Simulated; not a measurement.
# Ta2N: a N vacancy

Aim: put a N vacancy into a supercell of Ta2N (P-31m host), relax it, and see where its spin, its levels and any extra charge sit.

Program: an electronic-structure code. Level of theory: DFT PBE, scalar-relativistic, plane waves, PAW. These are calculated values, not measurements.

## (1) The starting structure

The structure is trigonal, space group P-31m (No. 162). The conventional cell has a = 5.297 Å, b = 5.297 Å, c = 4.939 Å, α = 90.00°, β = 90.00°, γ = 120.00°. Ta (site symmetry m) is surrounded by 3 N at 2.15 to 2.16 Å. N (site symmetry 32) has 6 Ta at 2.16 Å in its first shell of neighbours. N (site symmetry -3m) has 6 Ta at 2.15 Å in its first shell of neighbours.

As a file:

```
CELL_PARAMETERS angstrom
7.94486 4.58697 0.00000
-7.94486 4.58697 0.00000
0.00000 0.00000 9.87837
ATOMIC_POSITIONS crystal
Ta 0.11091 0.55545 0.37681
Ta 0.11091 0.55545 0.87681
Ta 0.44424 0.22212 0.37681
Ta 0.44424 0.22212 0.87681
Ta 0.77757 0.88879 0.37681
Ta 0.77757 0.88879 0.87681
Ta 0.11121 0.22243 0.37681
Ta 0.11121 0.22243 0.87681
Ta 0.44455 0.88909 0.37681
Ta 0.44455 0.88909 0.87681
Ta 0.77788 0.55576 0.37681
Ta 0.77788 0.55576 0.87681
Ta 0.11121 0.88879 0.37681
Ta 0.11121 0.88879 0.87681
Ta 0.44455 0.55545 0.37681
Ta 0.44455 0.55545 0.87681
Ta 0.77788 0.22212 0.37681
Ta 0.77788 0.22212 0.87681
Ta 0.22243 0.11121 0.12319
Ta 0.22243 0.11121 0.62319
Ta 0.55576 0.77788 0.12319
Ta 0.55576 0.77788 0.62319
Ta 0.88909 0.44455 0.12319
Ta 0.88909 0.44455 0.62319
Ta 0.22212 0.44424 0.12319
Ta 0.22212 0.44424 0.62319
Ta 0.55545 0.11091 0.12319
Ta 0.55545 0.11091 0.62319
Ta 0.88879 0.77757 0.12319
Ta 0.88879 0.77757 0.62319
Ta 0.22212 0.77788 0.12319
Ta 0.22212 0.77788 0.62319
Ta 0.55545 0.44455 0.12319
Ta 0.55545 0.44455 0.62319
Ta 0.88879 0.11121 0.12319
Ta 0.88879 0.11121 0.62319
N 0.00000 0.33333 0.25000
N 0.00000 0.33333 0.75000
N 0.33333 0.00000 0.25000
N 0.33333 0.00000 0.75000
N 0.66667 0.66667 0.25000
N 0.66667 0.66667 0.75000
N 0.00000 0.66667 0.25000
N 0.00000 0.66667 0.75000
N 0.33333 0.33333 0.25000
N 0.33333 0.33333 0.75000
N 0.66667 0.00000 0.25000
N 0.66667 0.00000 0.75000
N 0.00000 0.00000 0.00000
N 0.00000 0.00000 0.50000
N 0.33333 0.66667 0.00000
N 0.33333 0.66667 0.50000
N 0.66667 0.33333 0.00000
N 0.66667 0.33333 0.50000
```

The runs take a perfect supercell of 54 atoms; the defect goes to fractional position (0.000, 0.333, 0.250).

## (2) The perfect supercell

The input, input.yaml:

```yaml
crystal:
  lattice:
    - [7.944858, 4.586966, 0.0]
    - [-7.944858, 4.586966, 0.0]
    - [0.0, 0.0, 9.878365]
  atoms:
    - { symbol: Ta, position: [0.110908, 0.555454, 0.376809] }
    - { symbol: Ta, position: [0.110908, 0.555454, 0.876809] }
    - { symbol: Ta, position: [0.444241, 0.222121, 0.376809] }
    - { symbol: Ta, position: [0.444241, 0.222121, 0.876809] }
    - { symbol: Ta, position: [0.777574, 0.888787, 0.376809] }
    - { symbol: Ta, position: [0.777574, 0.888787, 0.876809] }
    - { symbol: Ta, position: [0.111213, 0.222426, 0.376809] }
    - { symbol: Ta, position: [0.111213, 0.222426, 0.876809] }
    - { symbol: Ta, position: [0.444546, 0.889092, 0.376809] }
    - { symbol: Ta, position: [0.444546, 0.889092, 0.876809] }
    - { symbol: Ta, position: [0.777879, 0.555759, 0.376809] }
    - { symbol: Ta, position: [0.777879, 0.555759, 0.876809] }
    - { symbol: Ta, position: [0.111213, 0.888787, 0.376809] }
    - { symbol: Ta, position: [0.111213, 0.888787, 0.876809] }
    - { symbol: Ta, position: [0.444546, 0.555454, 0.376809] }
    - { symbol: Ta, position: [0.444546, 0.555454, 0.876809] }
    - { symbol: Ta, position: [0.777879, 0.222121, 0.376809] }
    - { symbol: Ta, position: [0.777879, 0.222121, 0.876809] }
    - { symbol: Ta, position: [0.222426, 0.111213, 0.123191] }
    - { symbol: Ta, position: [0.222426, 0.111213, 0.623191] }
    - { symbol: Ta, position: [0.555759, 0.777879, 0.123191] }
    - { symbol: Ta, position: [0.555759, 0.777879, 0.623191] }
    - { symbol: Ta, position: [0.889092, 0.444546, 0.123191] }
    - { symbol: Ta, position: [0.889092, 0.444546, 0.623191] }
    - { symbol: Ta, position: [0.222121, 0.444241, 0.123191] }
    - { symbol: Ta, position: [0.222121, 0.444241, 0.623191] }
    - { symbol: Ta, position: [0.555454, 0.110908, 0.123191] }
    - { symbol: Ta, position: [0.555454, 0.110908, 0.623191] }
    - { symbol: Ta, position: [0.888787, 0.777574, 0.123191] }
    - { symbol: Ta, position: [0.888787, 0.777574, 0.623191] }
    - { symbol: Ta, position: [0.222121, 0.777879, 0.123191] }
    - { symbol: Ta, position: [0.222121, 0.777879, 0.623191] }
    - { symbol: Ta, position: [0.555454, 0.444546, 0.123191] }
    - { symbol: Ta, position: [0.555454, 0.444546, 0.623191] }
    - { symbol: Ta, position: [0.888787, 0.111213, 0.123191] }
    - { symbol: Ta, position: [0.888787, 0.111213, 0.623191] }
    - { symbol: "N", position: [0.0, 0.333333, 0.25] }
    - { symbol: "N", position: [0.0, 0.333333, 0.75] }
    - { symbol: "N", position: [0.333333, 0.0, 0.25] }
    - { symbol: "N", position: [0.333333, 0.0, 0.75] }
    - { symbol: "N", position: [0.666667, 0.666667, 0.25] }
    - { symbol: "N", position: [0.666667, 0.666667, 0.75] }
    - { symbol: "N", position: [0.0, 0.666667, 0.25] }
    - { symbol: "N", position: [0.0, 0.666667, 0.75] }
    - { symbol: "N", position: [0.333333, 0.333333, 0.25] }
    - { symbol: "N", position: [0.333333, 0.333333, 0.75] }
    - { symbol: "N", position: [0.666667, 0.0, 0.25] }
    - { symbol: "N", position: [0.666667, 0.0, 0.75] }
    - { symbol: "N", position: [0.0, 0.0, 0.0] }
    - { symbol: "N", position: [0.0, 0.0, 0.5] }
    - { symbol: "N", position: [0.333333, 0.666667, 0.0] }
    - { symbol: "N", position: [0.333333, 0.666667, 0.5] }
    - { symbol: "N", position: [0.666667, 0.333333, 0.0] }
    - { symbol: "N", position: [0.666667, 0.333333, 0.5] }
basis:
  ecutwfc: 420
  fft_grid_basis: typed
kpoints:
  mp_grid: { grid: [3, 3, 1] }
hamiltonian:
  xc: pbe
  pseudopotentials: { kind: paw }
scf:
  occupations: { method: gaussian, width: 0.05 }
output:
  forces: true
  stress: false
  eigenvalues: true
  bader: false
  write_density: true
  volumetric_format: npy
```

Command:

```bash
$ dft run input.yaml --threads 8 --pin off --max-ram 16384MiB --backend cpu --events-out ev --progress --plain --runs-dir out
```

Standard output (excerpt; [...] marks lines left out):

```text
Warning: the atoms were moved onto the symmetric positions of the space group found under crystal.symmetry.tolerance 1.0e-5 (fractional; no operation is sought that the atoms, as they stand in a round, miss by more than twice it, and no atom is moved by as much as it), and the run uses [...]
Warning: RAYON_NUM_THREADS=8 ignored (pool sized by the plan → 8); use --threads N
[...]
Pseudopotentials: kind: paw
Pseudopotential: Ta, paw, valence charge 13, recommended cutoff 420 eV (normal), Ta.paw
Pseudopotential: N, paw, valence charge 5, recommended cutoff 420 eV (normal), N.paw
Functional definition: PBE
[...]
Crystal: 54 atoms, lattice volume = 719.990 Å³
Basis set: ecut = 420 eV, 14121 PW (Γ), exchange–correlation on 128×128×144 points (8 copies of the dense FFT grid, shifted against one another)
[...]
SCF iter   7: F=-364522.156531 eV  HF=-364522.156531 eV  |F-HF|=3.14e-9  |Δ(HF+E_count)|=   1.72e-8  Δρ=1.08e-6  dr2=8.45e-9  ethr=1.79e-11  ⟨swp⟩=11.3  Hψ=4025  notcnv=0
[...]
SCF converged after 7 iterations
Free energy (F): -364522.156531 eV
[...]
E sigma→0 (E₀):  -364522.145088 eV
Entropy (-TS):   -0.022885 eV (-0.424 meV/atom)
Fermi energy:    19.819871 eV
[...]
--- Forces (eV/Å), atoms counted from 1 ---
  atom   1  Ta     0.19340259     0.33498310    -0.03150855
  atom   2  Ta     0.19340259     0.33498310    -0.03150855
  atom   3  Ta     0.19340259     0.33498310    -0.03150855
  atom   4  Ta     0.19340259     0.33498310    -0.03150855
  atom   5  Ta     0.19340259     0.33498310    -0.03150855
  atom   6  Ta     0.19340259     0.33498310    -0.03150855
  atom   7  Ta     0.19340259    -0.33498310    -0.03150855
  atom   8  Ta     0.19340259    -0.33498310    -0.03150855
[...]
--- Band table (eV) ---
[...]
```

It took 6.2 s on 8 threads of Arm Neoverse V2, shared host; peak memory 3.3 GiB.

## (3) Relaxing the defect cell

Atoms within 3.2 Å of the site are nudged at random by about 0.03 Å, and the nearest get small starting moments, so that symmetry and spin can break.

Edit input.yaml of step 2 so:

```diff
@@ -6,3 +6,3 @@
   atoms:
-    - { symbol: Ta, position: [0.110908, 0.555454, 0.376809] }
+    - { symbol: Ta, position: [0.1125072571, 0.5531308129, 0.3810511547], spin: 0.5 }
     - { symbol: Ta, position: [0.110908, 0.555454, 0.876809] }
@@ -12,3 +12,3 @@
     - { symbol: Ta, position: [0.777574, 0.888787, 0.876809] }
-    - { symbol: Ta, position: [0.111213, 0.222426, 0.376809] }
+    - { symbol: Ta, position: [0.1124676438, 0.2249475892, 0.372528906], spin: 0.5 }
     - { symbol: Ta, position: [0.111213, 0.222426, 0.876809] }
@@ -22,3 +22,3 @@
     - { symbol: Ta, position: [0.444546, 0.555454, 0.876809] }
-    - { symbol: Ta, position: [0.777879, 0.222121, 0.376809] }
+    - { symbol: Ta, position: [0.7732944238, 0.2193262574, 0.3752226229], spin: 0.5 }
     - { symbol: Ta, position: [0.777879, 0.222121, 0.876809] }
@@ -28,5 +28,5 @@
     - { symbol: Ta, position: [0.555759, 0.777879, 0.623191] }
-    - { symbol: Ta, position: [0.889092, 0.444546, 0.123191] }
+    - { symbol: Ta, position: [0.8886362308, 0.4455359563, 0.1255959109], spin: 0.5 }
     - { symbol: Ta, position: [0.889092, 0.444546, 0.623191] }
-    - { symbol: Ta, position: [0.222121, 0.444241, 0.123191] }
+    - { symbol: Ta, position: [0.2247257453, 0.440162994, 0.1218210044], spin: 0.5 }
     - { symbol: Ta, position: [0.222121, 0.444241, 0.623191] }
@@ -40,5 +40,4 @@
     - { symbol: Ta, position: [0.555454, 0.444546, 0.623191] }
-    - { symbol: Ta, position: [0.888787, 0.111213, 0.123191] }
+    - { symbol: Ta, position: [0.8902585216, 0.1098311909, 0.1219535356], spin: 0.5 }
     - { symbol: Ta, position: [0.888787, 0.111213, 0.623191] }
-    - { symbol: "N", position: [0.0, 0.333333, 0.25] }
     - { symbol: "N", position: [0.0, 0.333333, 0.75] }
@@ -48,7 +47,7 @@
     - { symbol: "N", position: [0.666667, 0.666667, 0.75] }
-    - { symbol: "N", position: [0.0, 0.666667, 0.25] }
+    - { symbol: "N", position: [-9.9802e-05, 0.670597819, 0.2521755643] }
     - { symbol: "N", position: [0.0, 0.666667, 0.75] }
-    - { symbol: "N", position: [0.333333, 0.333333, 0.25] }
+    - { symbol: "N", position: [0.3290165108, 0.3351872947, 0.248618598] }
     - { symbol: "N", position: [0.333333, 0.333333, 0.75] }
-    - { symbol: "N", position: [0.666667, 0.0, 0.25] }
+    - { symbol: "N", position: [0.6678268077, 0.002534532, 0.25537834] }
     - { symbol: "N", position: [0.666667, 0.0, 0.75] }
@@ -60,2 +59,4 @@
     - { symbol: "N", position: [0.666667, 0.333333, 0.5] }
+magnetization:
+  spin_polarized: true
 basis:
@@ -73,5 +74,10 @@
   stress: false
-  eigenvalues: true
+  eigenvalues: false
   bader: false
-  write_density: true
+  write_density: false
   volumetric_format: npy
+  populations: true
+relax:
+  adjacent_minimum: "off"
+  max_steps: 30
+  f_tol: 0.05
```

Command:

```bash
$ dft run input.yaml --threads 8 --pin off --max-ram 16384MiB --backend cpu --events-out ev --progress --plain --runs-dir out
```

Standard output:

```text
settings of this run that can trade accuracy for cost: output.eigenvalues: false. Do not mix this run's numbers with those of runs without the same settings; the input reference describes each key
Warning: RAYON_NUM_THREADS=8 ignored (pool sized by the plan → 8); use --threads N
Engine: dft, aarch64-unknown-linux-gnu
[... 4 set-up lines as earlier in the session ...]
  parameter kappa = 0.804
  parameter beta = 0.06672455060314922
  exchange = pbe_x(kappa = kappa, mu = beta*pi^2/3)
  correlation = pbe_c(beta = beta)
Crystal: 53 atoms, lattice volume = 719.990 Å³
Basis set: ecut = 420 eV, 14121 PW (Γ), exchange–correlation on 128×128×144 points (8 copies of the dense FFT grid, shifted against one another)
Bands: 334, of which v1, the nominal top of the filled ones, is band 277 counted from 1 (276 counted from 0)
Symmetry: 1 space group operations
Space group: P1 (ITA 1), of the structure as read, at distance tolerance 9.0e-5 Å
Magnetic group: BNS 1.1 (UNI 1), of the structure as read, at distance tolerance 9.0e-5 Å
k-points: 5 of 9 (time reversal used)
Non-local potential: Ta, projectors of the file, l = 0: 3, l = 1: 2, l = 2: 2, l = 3: 1
Non-local potential: N, projectors of the file, l = 0: 2, l = 1: 2, l = 2: 1
PAW form: soft (Blöchl's): semilocal exchange-correlation on the pseudo side does not see the compensation charge
PAW one-centre angular grid: Ta, 590 points (default); XC on 64 Gauss nodes
PAW one-centre angular grid: N, 110 points (default); XC on 64 Gauss nodes
Initial density: superposition of atomic densities (chi_scale 0.1, normalization cell, long waves kept (reshape's long-wave potential 0.29 eV rms))
Starting moments: Σ|m| = 3 μB on 6 of 53 sites
Initial wavefunctions: pseudopotential atomic-orbital guess
Functional: x = pbe(κ = 0.804, μ = 0.2195149727645171), c = pbe(β = 0.06672455060314922)
SCF iter   1: F=—  HF=-364141.056959 eV  |F-HF|=—  |Δ(HF+E_count)|=         —  Δρ=2.52e-2 (↑2.43e-2 ↓2.52e-2)  dr2=5.59e1  dr2_m=8.19e-2  M=1.364 μB ∫|m|=1.724 μB  β_m=0.30  ethr=3.10e-3  ⟨swp⟩=5.7  Hψ=12397  notcnv=0  defer=126
Mixer restart at iter 1: flushing history
preconditioner: auto → Kerker (q_TF=auto, 2.611 Å⁻¹)  [metal: Δε(μ)=0.007 eV  Ē_g=7.853 eV  σ=0.050 eV  W_gap=0.08  n_scr=212 (ndim 8)  ℏωp=22.5 eV  f_vac=0.000  D(μ)=20.46/eV (n_scr^D=144)]
spin=Collinear: Kerker preconditioning applied to the charge; magnetization (m = ρ↑ − ρ↓) channel mixes plain (no charge-response kernel on spin).
SCF iter   2: F=—  HF=-364139.282207 eV  |F-HF|=—  |Δ(HF+E_count)|=    1.77e0  Δρ=1.96e-2 (↑1.88e-2 ↓1.96e-2)  dr2=3.66e1  dr2_m=4.91e-2  M=1.302 μB ∫|m|=1.583 μB  β_m=0.65  ethr=3.10e-3  ⟨swp⟩=1.0  Hψ=3850  notcnv=0  defer=245
SCF iter   3: F=—  HF=-364134.309313 eV  |F-HF|=—  |Δ(HF+E_count)|=    4.97e0  Δρ=4.23e-3 (↑4.23e-3 ↓3.82e-3)  dr2=5.70e-1  dr2_m=2.70e-3  M=0.757 μB ∫|m|=0.839 μB  β_m=0.70  ethr=3.10e-3  ⟨swp⟩=3.0  Hψ=4567  notcnv=0  defer=479
SCF iter   4: F=—  HF=-364134.843109 eV  |F-HF|=—  |Δ(HF+E_count)|=   5.34e-1  Δρ=2.53e-3 (↑2.53e-3 ↓2.05e-3)  dr2=3.23e-1  dr2_m=1.37e-3  M=0.589 μB ∫|m|=0.640 μB  β_m=0.85  ethr=1.03e-4  ⟨swp⟩=3.8  Hψ=5343  notcnv=0  defer=451
SCF iter   5: F=—  HF=-364134.888583 eV  |F-HF|=—  |Δ(HF+E_count)|=   4.55e-2  Δρ=8.99e-4 (↑8.99e-4 ↓8.22e-4)  dr2=2.95e-2  dr2_m=4.67e-4  M=0.409 μB ∫|m|=0.436 μB  β_m=0.89  ethr=5.85e-5  ⟨swp⟩=2.1  Hψ=4596  notcnv=0  defer=451
SCF iter   6: F=—  HF=-364134.898425 eV  |F-HF|=—  |Δ(HF+E_count)|=         —  Δρ=4.75e-4 (↑2.65e-4 ↓4.75e-4)  dr2=1.54e-2  dr2_m=3.48e-4  M=0.215 μB ∫|m|=0.229 μB  β_m=0.89  ethr=5.33e-6  ⟨swp⟩=2.0  Hψ=4673  notcnv=0  defer=451
SCF iter   7: F=—  HF=-364134.899723 eV  |F-HF|=—  |Δ(HF+E_count)|=   1.30e-3  Δρ=1.90e-4 (↑1.33e-4 ↓1.90e-4)  dr2=1.10e-3  dr2_m=8.93e-5  M=0.133 μB ∫|m|=0.141 μB  β_m=0.94  ethr=2.78e-6  ⟨swp⟩=2.0  Hψ=3761  notcnv=0  defer=451
[... 120 lines left out ...]
    - { symbol: Ta, position: [0.22242620831241666, 0.44526732043455075, 0.6239894283446169] }
    - { symbol: Ta, position: [0.5581103584129067, 0.11243426301352766, 0.12376994001429956] }
    - { symbol: Ta, position: [0.557520283438042, 0.11399326222475073, 0.6233611363801278] }
    - { symbol: Ta, position: [0.8898868536347122, 0.7814721716048982, 0.12379623033485751] }
    - { symbol: Ta, position: [0.889548196982364, 0.7790878714878597, 0.6234091227228272] }
    - { symbol: Ta, position: [0.22077908883138958, 0.7750489733671764, 0.12369129263066825] }
    - { symbol: Ta, position: [0.22317601081799165, 0.7760564192375444, 0.6233382724163656] }
    - { symbol: Ta, position: [0.5582050700590868, 0.44312921305409136, 0.12392311034578608] }
    - { symbol: Ta, position: [0.5561481727275811, 0.4439112942052209, 0.6234462981471675] }
    - { symbol: Ta, position: [0.8882831642671938, 0.11146678689138317, 0.1255391214259851] }
    - { symbol: Ta, position: [0.8894146106178259, 0.11120914894670875, 0.6236739937703135] }
    - { symbol: N, position: [3.4429443573735785e-5, 0.3334184453055498, 0.7500717671553844] }
    - { symbol: N, position: [0.3332138901419308, -2.9383682021960622e-5, 0.2492683896750542] }
    - { symbol: N, position: [0.33333894126657293, 0.0001367605918132231, 0.7482489629774771] }
    - { symbol: N, position: [0.666593659458472, 0.6666576057371081, 0.2508557693484322] }
    - { symbol: N, position: [0.6667374525252285, 0.6667173418041648, 0.7519096011680052] }
    - { symbol: N, position: [-0.00012172966444234934, 0.6699857977607666, 0.25007503350829946] }
    - { symbol: N, position: [3.283426047301363e-5, 0.6668784852471357, 0.7500675595695987] }
    - { symbol: N, position: [0.3367624384789249, 0.33336465663445064, 0.2500318499427636] }
    - { symbol: N, position: [0.33339004475253065, 0.3333427854308062, 0.7500953439124013] }
    - { symbol: N, position: [0.6630530868363336, -0.003572214015117925, 0.2501179153524956] }
    - { symbol: N, position: [0.6667077547807085, 2.1791977755258873e-5, 0.7500643310629054] }
    - { symbol: N, position: [0.0007780944677257053, 0.002119460907531028, 9.831057911251052e-5] }
    - { symbol: N, position: [-0.0008183119500054588, 0.0013206409042388657, 0.5000105187277669] }
    - { symbol: N, position: [0.3312815198096483, 0.6655045594391775, -4.836367242262225e-5] }
    - { symbol: N, position: [0.3320455782035775, 0.6646174432470151, 0.5001723507658244] }
    - { symbol: N, position: [0.6679963749566188, 0.33248697257544346, 0.0001036810439882192] }
    - { symbol: N, position: [0.6686691015439499, 0.3341675086463954, 0.5001702180650568] }
--- Löwdin populations: 53 sites ---
  site symbol       q [e]    m [muB]
     0     Ta     12.6719     0.0000
     1     Ta     12.5802     0.0000
     2     Ta     12.5693     0.0000
     3     Ta     12.5787     0.0000
     4     Ta     12.5726     0.0000
     5     Ta     12.5703     0.0000
     6     Ta     12.6723     0.0000
     7     Ta     12.5803     0.0000
     8     Ta     12.5689     0.0000
     9     Ta     12.5790     0.0000
    10     Ta     12.5729     0.0000
    11     Ta     12.5702     0.0000
    12     Ta     12.5688     0.0000
    13     Ta     12.5791     0.0000
    14     Ta     12.5726     0.0000
    15     Ta     12.5701     0.0000
    16     Ta     12.6722     0.0000
    17     Ta     12.5802     0.0000
    18     Ta     12.5726     0.0000
    19     Ta     12.5703     0.0000
    20     Ta     12.5690     0.0000
    21     Ta     12.5788     0.0000
    22     Ta     12.6722     0.0000
    23     Ta     12.5804     0.0000
    24     Ta     12.6721     0.0000
    25     Ta     12.5802     0.0000
    26     Ta     12.5724     0.0000
    27     Ta     12.5702     0.0000
    28     Ta     12.5689     0.0000
    29     Ta     12.5787     0.0000
    30     Ta     12.5726     0.0000
    31     Ta     12.5702     0.0000
    32     Ta     12.5688     0.0000
    33     Ta     12.5789     0.0000
    34     Ta     12.6726     0.0000
    35     Ta     12.5804     0.0000
    36      N      5.6427    -0.0000
    37      N      5.6640     0.0000
    38      N      5.6585    -0.0000
    39      N      5.6640     0.0000
    40      N      5.6585     0.0000
    41      N      5.6445     0.0000
    42      N      5.6519     0.0000
    43      N      5.6444     0.0000
    44      N      5.6520     0.0000
    45      N      5.6444     0.0000
    46      N      5.6520     0.0000
    47      N      5.6036    -0.0000
    48      N      5.6037    -0.0000
    49      N      5.6034    -0.0000
    50      N      5.6035    -0.0000
    51      N      5.6036    -0.0000
    52      N      5.6034    -0.0000
  spilling = 0.007130 (of n_electrons = 553.000000)
settings of this run that can trade accuracy for cost: output.eigenvalues: false. Do not mix this run's numbers with those of runs without the same settings; the input reference describes each key
```

Wall time 4.4 min (8 threads of Arm Neoverse V2, shared host); peak memory 8.1 GiB.

```csv
step,energy from step 1 (eV),largest force component (eV/Å)
1,0.000,1.370
2,-0.004,0.734
3,-0.315,0.090
4,-0.319,0.026
```

[end of part 1 of 3]
